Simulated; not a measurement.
# Al₂O₃: a line through an energy map

How does the energy of Al2O3 (R3m, No. 160; 5 atoms in the cell) vary with lattice constant c, at lattice constant a (and b) = 2.805 Å?

Program: an electronic-structure code. Level of theory: DFT PBEsol, scalar-relativistic, plane waves, PAW. These are calculated values, not measurements.

39 further runs of the same task are left out: 39 set aside as unsound or not needed.

## 1. The starting structure

It takes space group R3m (No. 160, trigonal). Conventional cell: a = 3.016 Å, b = 3.016 Å, c = 17.321 Å, α = 90.00°, β = 90.00°, γ = 120.00°. Around Al (site symmetry 3m) lie 6 O at 1.97 to 1.99 Å. Around Al (site symmetry 3m) lie 5 O at 1.74 to 1.96 Å. O (site symmetry 3m) is surrounded by 3 Al at 1.74 Å. Around O (site symmetry 3m) lie 4 Al at 1.93 to 1.99 Å. O (site symmetry 3m) has 4 Al at 1.96 to 1.97 Å as nearest neighbours.

Structure file:

```cif
data_structure
_symmetry_space_group_name_H-M 'P 1'
_symmetry_Int_Tables_number 1
_cell_length_a 6.0304
_cell_length_b 6.0304
_cell_length_c 6.0304
_cell_angle_alpha 28.961
_cell_angle_beta 28.961
_cell_angle_gamma 28.961
_cell_volume 45.47
loop_
_atom_site_label
_atom_site_type_symbol
_atom_site_fract_x
_atom_site_fract_y
_atom_site_fract_z
_atom_site_occupancy
Al1 Al 0.80707 0.80707 0.80707 1
Al2 Al 0.30672 0.30672 0.30672 1
O1 O 0.97179 0.97179 0.97179 1
O2 O 0.41789 0.41789 0.41789 1
O3 O 0.19354 0.19354 0.19354 1
```

It goes back to an entry of the Materials Project, which need not be the stable form.

It is the result of an earlier relaxation at this level (volume 9.09 Å³/atom; gap on the mesh: 4.07 eV).

## 2. What is varied

The energy is mapped over the lattice constants a and c of the conventional cell.

- lattice constant a (and b): 9 values from 2.805 to 3.227 Å
- lattice constant c: 9 values from 15.935 to 18.706 Å

Nothing else is relaxed (fractional coordinates fixed). Energies count from the relaxed crystal. Points are written as (first, second).

## 3. Point (2.805 Å, 15.935 Å)

Input file input.yaml:

```yaml
crystal:
  lattice:
    - [1.40235, 0.80964715, 5.3116333333]
    - [-1.40235, 0.80964715, 5.3116333333]
    - [0.0, -1.6192943, 5.3116333333]
  atoms:
    - { symbol: Al, position: [0.8070662345, 0.8070662345, 0.8070662345] }
    - { symbol: Al, position: [0.3067220637, 0.3067220637, 0.3067220637] }
    - { symbol: O, position: [0.9717869623, 0.9717869623, 0.9717869623] }
    - { symbol: O, position: [0.4178883852, 0.4178883852, 0.4178883852] }
    - { symbol: O, position: [0.1935353343, 0.1935353343, 0.1935353343] }
basis:
  ecutwfc: 520.0
kpoints:
  mp_grid: { grid: [9, 9, 9] }
hamiltonian:
  xc: pbesol
  pseudopotentials: { kind: paw, paw: { folder: soft_1 } }
scf:
  occupations: { method: gaussian, width: 0.05 }
output:
  forces: true
  stress: true
  eigenvalues: true
```

Run with:

```
dft run input.yaml --threads 1 --pin off --max-ram 2048MiB --backend cpu --events-out ev --progress --plain --runs-dir out
```

What it wrote (excerpt; [...] marks lines left out):

```text
Warning: <dir> the record states the generating functional pbe (its physics header spells it `PBE`), which answers neither for hamiltonian.xc's functional nor for the pbesol family's — results may be inconsistent (PPs are generated against a specific XC)
[...]
Warning: RAYON_NUM_THREADS=1 ignored (pool sized by the plan → 1); use --threads N
[...]
Pseudopotentials: kind: paw
Pseudopotential: Al, paw, valence charge 3, recommended cutoff 420 eV (normal), <dir>
Pseudopotential: O, paw, valence charge 6, recommended cutoff 420 eV (normal), <dir>
Functional definition: PBEsol
[...]
Crystal: 5 atoms, lattice volume = 36.185 Å³
Basis set: ecut = 520 eV, 973 PW (Γ), FFT grids on a1−a3, a2−a3, a3, exchange–correlation on 48×48×90 points (8 copies of the dense FFT grid, shifted against one another)
Bands: 17, of which v1, the nominal top of the filled ones, is band 12 counted from 1 (11 counted from 0)
Symmetry: 6 space group operations
Space group: R3m (ITA 160), of the structure as read, at distance tolerance 3.3e-5 Å
k-points: 85 of 729 (time reversal used)
[...]
SCF iter   1: F=—  HF=-2739.929137 eV  |F-HF|=—  |Δ(HF+E_count)|=         —  Δρ=1.69e-1  dr2=8.76e0  ethr=3.10e-3  ⟨swp⟩=6.2  Hψ=8540  notcnv=0
[...]
SCF iter   8: F=-2737.002694 eV  HF=-2737.002693 eV  |F-HF|=1.14e-8  |Δ(HF+E_count)|=   1.94e-7  Δρ=1.07e-5  dr2=1.15e-8  ethr=4.17e-10  ⟨swp⟩=5.6  Hψ=6737  notcnv=0
[...]
SCF converged after 8 iterations
Free energy (F): -2737.002694 eV
[...]
E sigma→0 (E₀):  -2737.002694 eV
Fermi energy:    13.926260 eV
[...]
--- Forces (eV/Å), atoms counted from 1 ---
  atom   1  Al     0.00000000     0.00000000    -0.03517749
  atom   2  Al     0.00000000    -0.00000000    -0.15048472
  atom   3  O      0.00000000     0.00000000    -0.04430623
  atom   4  O      0.00000000     0.00000000    -0.34410026
  atom   5  O      0.00000000     0.00000000     0.57408108
[...]
--- Stress (GPa, compression-positive) ---
       82.056186       0.000000       0.000000
        0.000000      82.056186       0.000000
        0.000000       0.000000      75.572613
  P = ⅓ Tr σ = 79.8950 GPa (798.950 kbar)
--- Band table (eV; the first three rows and the last of 85) ---
  k-point 0: bands = ["-10.6968", "-8.3169", "-7.1042", "4.8612", "5.5133", "6.3883", "6.3883", "8.1084", "8.1084", "9.4385", "9.4385", "10.8850", "16.9676", "19.5796", "20.5153", "24.8768"]
[...]
```

Run time: 3.4 s. Hardware: 1 thread of Intel Xeon 6975P-C (Granite Rapids), shared host; peak memory 0.41 GiB.

On the map this point reads 383 meV/atom.

## 4. Changed: mp_grid.shift [0.5, 0.5, 0.5], xc revpbe

Edit input.yaml of step 3 so:

```diff
@@ -14,5 +14,5 @@
 kpoints:
-  mp_grid: { grid: [9, 9, 9] }
+  mp_grid: { grid: [9, 9, 9], shift: [0.5, 0.5, 0.5] }
 hamiltonian:
-  xc: pbesol
+  xc: revpbe
   pseudopotentials: { kind: paw, paw: { folder: soft_1 } }
@@ -22,3 +22,3 @@
   forces: true
+  eigenvalues: true
   stress: true
-  eigenvalues: true
```

Run with:

```
dft run input.yaml --threads 1 --pin off --max-ram 2048MiB --backend cpu --events-out ev --progress --plain --runs-dir out
```

What it wrote (excerpt; [...] marks lines left out):

```text
Warning: RAYON_NUM_THREADS=1 ignored (pool sized by the plan → 1); use --threads N
[...]
[... 3 set-up lines as earlier in the session ...]
Functional definition: revPBE
[...]
Crystal: 5 atoms, lattice volume = 36.185 Å³
Basis set: ecut = 520 eV, 973 PW (Γ), FFT grids on a1−a3, a2−a3, a3, exchange–correlation on 48×48×90 points (8 copies of the dense FFT grid, shifted against one another)
Bands: 17, of which v1, the nominal top of the filled ones, is band 12 counted from 1 (11 counted from 0)
[... 2 set-up lines as earlier in the session ...]
k-points: 85 of 729 (time reversal used)
[...]
SCF converged after 8 iterations
Free energy (F): -2789.628297 eV
[...]
E sigma→0 (E₀):  -2789.628297 eV
Fermi energy:    14.236295 eV
[...]
--- Forces (eV/Å), atoms counted from 1 ---
  atom   1  Al     0.00000000    -0.00000000    -0.03340181
  atom   2  Al     0.00000000    -0.00000000    -0.15562538
  atom   3  O      0.00000000     0.00000000    -0.04926937
  atom   4  O      0.00000000     0.00000000    -0.37715977
  atom   5  O      0.00000000     0.00000000     0.61548424
[...]
--- Stress (GPa, compression-positive) ---
       94.757766       0.000000       0.000000
        0.000000      94.757766       0.000000
        0.000000       0.000000      88.351904
  P = ⅓ Tr σ = 92.6225 GPa (926.225 kbar)
--- Band table (eV; the first three rows and the last of 85) ---
  k-point 0: bands = ["-10.5487", "-8.2761", "-6.9748", "4.9873", "5.9387", "6.6150", "6.6150", "8.3517", "8.3517", "9.6604", "9.6604", "11.0574", "17.4152", "20.0739", "20.9573", "25.4019"]
[...]
```

It took 3.5 s on 1 thread of Intel Xeon 6975P-C (Granite Rapids), shared host; peak memory 0.42 GiB.

```tsv
run	ending	energy change	pressure (GPa)	gap (eV)	force (eV/Å)	cycles	time
step 3	converged	-	79.9	6.08	0.57	8	3.4 s
variant	converged	not comparable	92.6	6.36	0.62	8	3.5 s
```

A change of functional puts the total energy on another scale; the pressure goes from 79.9 to 92.6 GPa, the gap on the mesh goes from 6.08 to 6.36 eV and the largest force goes from 0.57 to 0.62 eV/Å. The k-point mesh changed too.

## 5. The run at (2.805 Å, 16.281 Å)

Edit input.yaml of step 3 so:

```diff
@@ -2,5 +2,5 @@
   lattice:
-    - [1.40235, 0.80964715, 5.3116333333]
-    - [-1.40235, 0.80964715, 5.3116333333]
-    - [0.0, -1.6192943, 5.3116333333]
+    - [1.40235, 0.80964715, 5.4271]
+    - [-1.40235, 0.80964715, 5.4271]
+    - [0.0, -1.6192943, 5.4271]
   atoms:
```

Run with:

```
dft run input.yaml --threads 1 --pin off --max-ram 2048MiB --backend cpu --events-out ev --progress --plain --runs-dir out
```

What it wrote (excerpt; [...] marks lines left out):

```text
Warning: <dir> the record states the generating functional pbe (its physics header spells it `PBE`), which answers neither for hamiltonian.xc's functional nor for the pbesol family's — results may be inconsistent (PPs are generated against a specific XC)
[...]
Warning: RAYON_NUM_THREADS=1 ignored (pool sized by the plan → 1); use --threads N
[...]
[... 4 set-up lines as earlier in the session ...]
[...]
Crystal: 5 atoms, lattice volume = 36.972 Å³
Basis set: ecut = 520 eV, 987 PW (Γ), FFT grids on a1−a3, a2−a3, a3, exchange–correlation on 48×48×90 points (8 copies of the dense FFT grid, shifted against one another)
Bands: 17, of which v1, the nominal top of the filled ones, is band 12 counted from 1 (11 counted from 0)
[... 2 set-up lines as earlier in the session ...]
[...]
SCF iter   8: F=-2737.330019 eV  HF=-2737.330019 eV  |F-HF|=1.06e-8  |Δ(HF+E_count)|=   1.36e-8  Δρ=1.17e-5  dr2=1.58e-8  ethr=4.17e-10  ⟨swp⟩=6.4  Hψ=6959  notcnv=0
[...]
SCF converged after 8 iterations
Free energy (F): -2737.330019 eV
[...]
E sigma→0 (E₀):  -2737.330019 eV
Fermi energy:    13.501078 eV
[...]
--- Forces (eV/Å), atoms counted from 1 ---
  atom   1  Al    -0.00000000     0.00000000    -0.12398515
  atom   2  Al     0.00000000    -0.00000000    -0.04126970
  atom   3  O     -0.00000000    -0.00000000    -0.04495231
  atom   4  O     -0.00000000     0.00000000    -0.59449815
  atom   5  O      0.00000000    -0.00000000     0.80470804
[...]
--- Stress (GPa, compression-positive) ---
       76.381305       0.000000       0.000000
        0.000000      76.381305       0.000000
        0.000000       0.000000      58.128383
  P = ⅓ Tr σ = 70.2970 GPa (702.970 kbar)
--- Band table (eV; the first three rows and the last of 85) ---
  k-point 0: bands = ["-10.8986", "-8.6721", "-7.3287", "4.6003", "5.1084", "5.9754", "5.9754", "7.9802", "7.9802", "9.2214", "9.2214", "10.5007", "16.5014", "19.2126", "20.0028", "24.5375"]
[...]
```

It took 3.7 s on 1 thread of Intel Xeon 6975P-C (Granite Rapids), shared host; peak memory 0.39 GiB.

Energy on the map's scale: 317 meV/atom.

## 6. Point (2.805 Å, 16.974 Å)

Edit input.yaml of step 5 so:

```diff
@@ -2,5 +2,5 @@
   lattice:
-    - [1.40235, 0.80964715, 5.4271]
-    - [-1.40235, 0.80964715, 5.4271]
-    - [0.0, -1.6192943, 5.4271]
+    - [1.40235, 0.80964715, 5.6580333333]
+    - [-1.40235, 0.80964715, 5.6580333333]
+    - [0.0, -1.6192943, 5.6580333333]
   atoms:
@@ -24 +24,5 @@
   eigenvalues: true
+  write_density: true
+  write_potential: true
+  elf: true
+  volumetric_format: npy
```

Run with:

```
dft run input.yaml --threads 1 --pin off --max-ram 2048MiB --backend cpu --events-out ev --progress --plain --runs-dir out
```

What it wrote (excerpt; [...] marks lines left out):

```text
[...]
SCF converged after 8 iterations
Free energy (F): -2737.752097 eV
[...]
E sigma→0 (E₀):  -2737.752097 eV
Fermi energy:    12.655515 eV
[...]
--- Forces (eV/Å), atoms counted from 1 ---
  atom   1  Al     0.00000000     0.00000000    -0.26155314
  atom   2  Al     0.00000000    -0.00000000     0.13280689
  atom   3  O      0.00000000    -0.00000000    -0.05446159
  atom   4  O      0.00000000     0.00000000    -0.80813358
  atom   5  O     -0.00000000    -0.00000000     0.99134870
[...]
--- Stress (GPa, compression-positive) ---
       66.923776       0.000000       0.000000
        0.000000      66.923776       0.000000
        0.000000       0.000000      28.999746
  P = ⅓ Tr σ = 54.2824 GPa (542.824 kbar)
--- Band table (eV; the first three rows and the last of 85) ---
  k-point 0: bands = ["-11.3715", "-9.2764", "-7.7322", "4.1220", "4.3265", "5.1376", "5.1376", "7.7554", "7.7554", "8.8436", "8.8436", "9.7586", "15.5524", "18.5652", "19.0434", "23.8400", "23.8400"]
[...]
```

It took 5.3 s on 1 thread of Intel Xeon 6975P-C (Granite Rapids), shared host; peak memory 0.42 GiB.

Axes a, b and c in the maps are those of this run's conventional cell (a, b, c = 2.805, 2.805, 16.974 Å).

Density in a lattice plane of the grid's cell (edges 2.80 and 16.97 Å, at 0.000 of the third edge), which holds Al and O.

Values in e/Å³, 12 rows by 6 columns:
```
0.44 0.30 0.18 0.17 0.18 0.30
0.07 0.18 0.40 0.51 0.40 0.18
0.14 0.22 0.47 0.70 0.47 0.22
0.08 0.14 0.36 0.56 0.36 0.14
0.05 0.08 0.18 0.25 0.18 0.08
0.12 0.17 0.40 0.65 0.40 0.17
8.42 3.48 0.51 0.15 0.51 3.47
0.10 0.16 0.35 0.46 0.35 0.17
0.60 0.38 0.18 0.15 0.18 0.38
3.61 1.69 0.42 0.18 0.42 1.69
0.07 0.15 0.47 0.84 0.47 0.15
3.41 1.53 0.37 0.15 0.37 1.53
```
Columns run along the first of these edges and rows up along the second, over one cell in 6 and 12 even steps from the bottom left corner. Atoms in the plane (fractional): Al at (0.00, 0.81), Al at (0.00, 0.31), O at (0.00, 0.97), O at (0.00, 0.42), O at (1.00, 0.19).

ELF in the same plane.

Ten even steps from ' ' (0.02) to '@' (0.84):
```
##@@**  **@@
    ::++::  
  --##%%##--
..  ......  
  --##%%##--
      ..    
  ::##@@##::
    ::--::  
  ..++##++  
  ..**@@**..
@@@@==  ==@@
##@@++  ++@@
++::..--..::
    %%@@%%  
@@++......++
--%%##  ##%%
%%##::  ::##
  ..##@@##..
    --**--  
@@@@++  ++@@
```
Columns run along the first of these edges and rows up along the second, over one cell in 6 and 20 even steps from the bottom left corner. Atoms in the plane (fractional): Al at (0.00, 0.81), Al at (0.00, 0.31), O at (0.00, 0.97), O at (0.00, 0.42), O at (1.00, 0.19).

Both are smooth fields of the valence electrons: close to the nuclei they are not physical.

The highest ELF values outside the cores: 0.87 on the O–Al line, 0.7 Å from O; 0.86 in the shell around O, 0.6 Å from O.

Energy on the map's scale: 233 meV/atom.

## 7. Grid point (2.805 Å, 17.321 Å)

Edit input.yaml of step 6 so:

```diff
@@ -2,5 +2,5 @@
   lattice:
-    - [1.40235, 0.80964715, 5.6580333333]
-    - [-1.40235, 0.80964715, 5.6580333333]
-    - [0.0, -1.6192943, 5.6580333333]
+    - [1.40235, 0.80964715, 5.7735195993]
+    - [-1.40235, 0.80964715, 5.7735195993]
+    - [0.0, -1.6192943, 5.7735195993]
   atoms:
@@ -24,5 +24 @@
   eigenvalues: true
-  write_density: true
-  write_potential: true
-  elf: true
-  volumetric_format: npy
```

Run with:

```
dft run input.yaml --threads 1 --pin off --max-ram 2048MiB --backend cpu --events-out ev --progress --plain --runs-dir out
```

What it wrote (excerpt; [...] marks lines left out):

```text
[...]
SCF converged after 8 iterations
Free energy (F): -2737.863995 eV
[...]
E sigma→0 (E₀):  -2737.863995 eV
Fermi energy:    12.236050 eV
[...]
--- Forces (eV/Å), atoms counted from 1 ---
  atom   1  Al     0.00000000    -0.00000000    -0.31297204
  atom   2  Al     0.00000000     0.00000000     0.20189420
  atom   3  O      0.00000000     0.00000000    -0.06224847
  atom   4  O      0.00000000    -0.00000000    -0.80636643
  atom   5  O      0.00000000     0.00000000     0.97970896
[...]
--- Stress (GPa, compression-positive) ---
       63.008328       0.000000       0.000000
        0.000000      63.008328       0.000000
        0.000000       0.000000      16.810382
  P = ⅓ Tr σ = 47.6090 GPa (476.090 kbar)
--- Band table (eV; the first three rows and the last of 85) ---
  k-point 0: bands = ["-11.6504", "-9.5185", "-7.9133", "3.8965", "3.9534", "4.7154", "4.7154", "7.6575", "7.6575", "8.6799", "8.6799", "9.4024", "15.0697", "18.2747", "18.5965", "23.4815"]
[...]
```

Run time: 3.8 s. Hardware: 1 thread of Intel Xeon 6975P-C (Granite Rapids), shared host; peak memory 0.42 GiB.

Energy on the map's scale: 210 meV/atom.

## 8. Grid point (2.805 Å, 17.667 Å)

Edit input.yaml of step 7 so:

```diff
@@ -2,5 +2,5 @@
   lattice:
-    - [1.40235, 0.80964715, 5.7735195993]
-    - [-1.40235, 0.80964715, 5.7735195993]
-    - [0.0, -1.6192943, 5.7735195993]
+    - [1.40235, 0.80964715, 5.889]
+    - [-1.40235, 0.80964715, 5.889]
+    - [0.0, -1.6192943, 5.889]
   atoms:
```

Run with:

```
dft run input.yaml --threads 1 --pin off --max-ram 2048MiB --backend cpu --events-out ev --progress --plain --runs-dir out
```

What it wrote (excerpt; [...] marks lines left out):

```text
Warning: <dir> the record states the generating functional pbe (its physics header spells it `PBE`), which answers neither for hamiltonian.xc's functional nor for the pbesol family's — results may be inconsistent (PPs are generated against a specific XC)
[...]
Warning: RAYON_NUM_THREADS=1 ignored (pool sized by the plan → 1); use --threads N
[...]
[... 4 set-up lines as earlier in the session ...]
[...]
Crystal: 5 atoms, lattice volume = 40.119 Å³
Basis set: ecut = 520 eV, 1095 PW (Γ), FFT grids on a1−a3, a2−a3, a3, exchange–correlation on 48×48×96 points (8 copies of the dense FFT grid, shifted against one another)
Bands: 17, of which v1, the nominal top of the filled ones, is band 12 counted from 1 (11 counted from 0)
[... 1 set-up line as earlier in the session ...]
Space group: R3m (ITA 160), of the structure as read, at distance tolerance 3.4e-5 Å
[...]
SCF iter   8: F=-2737.919345 eV  HF=-2737.919345 eV  |F-HF|=6.83e-10  |Δ(HF+E_count)|=   4.84e-8  Δρ=5.72e-6  dr2=4.94e-9  ethr=4.17e-10  ⟨swp⟩=4.0  Hψ=4551  notcnv=0
[...]
SCF converged after 8 iterations
Free energy (F): -2737.919345 eV
[...]
E sigma→0 (E₀):  -2737.919345 eV
Fermi energy:    11.819929 eV
[...]
--- Forces (eV/Å), atoms counted from 1 ---
  atom   1  Al     0.00000000     0.00000000    -0.35462287
  atom   2  Al     0.00000000    -0.00000000     0.26142031
  atom   3  O      0.00000000     0.00000000    -0.07135254
  atom   4  O      0.00000000     0.00000000    -0.75037596
  atom   5  O      0.00000000    -0.00000000     0.91494815
[...]
--- Stress (GPa, compression-positive) ---
       59.559282       0.000000       0.000000
        0.000000      59.559282       0.000000
        0.000000       0.000000       5.939820
  P = ⅓ Tr σ = 41.6861 GPa (416.861 kbar)
--- Band table (eV; the first three rows and the last of 85) ---
  k-point 0: bands = ["-11.9574", "-9.7213", "-8.0820", "3.5670", "3.7026", "4.2928", "4.2928", "7.5686", "7.5686", "8.5312", "8.5312", "9.0572", "14.5827", "17.9927", "18.1784", "22.9109"]
[...]
```

Wall time 3.9 s (1 thread of Intel Xeon 6975P-C (Granite Rapids), shared host); peak memory 0.39 GiB.

Energy on the map's scale: 199 meV/atom.

## 9. Grid point (2.805 Å, 18.013 Å)

Edit input.yaml of step 8 so:

```diff
@@ -2,5 +2,5 @@
   lattice:
-    - [1.40235, 0.80964715, 5.889]
-    - [-1.40235, 0.80964715, 5.889]
-    - [0.0, -1.6192943, 5.889]
+    - [1.40235, 0.80964715, 6.0044666667]
+    - [-1.40235, 0.80964715, 6.0044666667]
+    - [0.0, -1.6192943, 6.0044666667]
   atoms:
```

Run with:

```
dft run input.yaml --threads 1 --pin off --max-ram 2048MiB --backend cpu --events-out ev --progress --plain --runs-dir out
```

What it wrote (excerpt; [...] marks lines left out):

```text
[...]
SCF converged after 7 iterations
Free energy (F): -2737.924219 eV
[...]
E sigma→0 (E₀):  -2737.924219 eV
Fermi energy:    11.408097 eV
[...]
--- Forces (eV/Å), atoms counted from 1 ---
  atom   1  Al    -0.00000000    -0.00000000    -0.38781950
  atom   2  Al     0.00000000     0.00000000     0.31284029
  atom   3  O     -0.00000000     0.00000000    -0.08138144
  atom   4  O     -0.00000000    -0.00000000    -0.65083808
  atom   5  O      0.00000000     0.00000000     0.80719946
[...]
--- Stress (GPa, compression-positive) ---
       56.524600       0.000000       0.000000
        0.000000      56.524600       0.000000
        0.000000       0.000000      -3.774135
  P = ⅓ Tr σ = 36.4250 GPa (364.250 kbar)
--- Band table (eV; the first three rows and the last of 85) ---
  k-point 0: bands = ["-12.2887", "-9.8888", "-8.2392", "3.2004", "3.5053", "3.8708", "3.8708", "7.4878", "7.4878", "8.3961", "8.3961", "8.7237", "14.0925", "17.6750", "17.8282", "22.2039"]
[...]
```

It took 3.4 s on 1 thread of Intel Xeon 6975P-C (Granite Rapids), shared host; peak memory 0.4 GiB.

Energy on the map's scale: 198 meV/atom.

(Continued in part 2 of 2.)
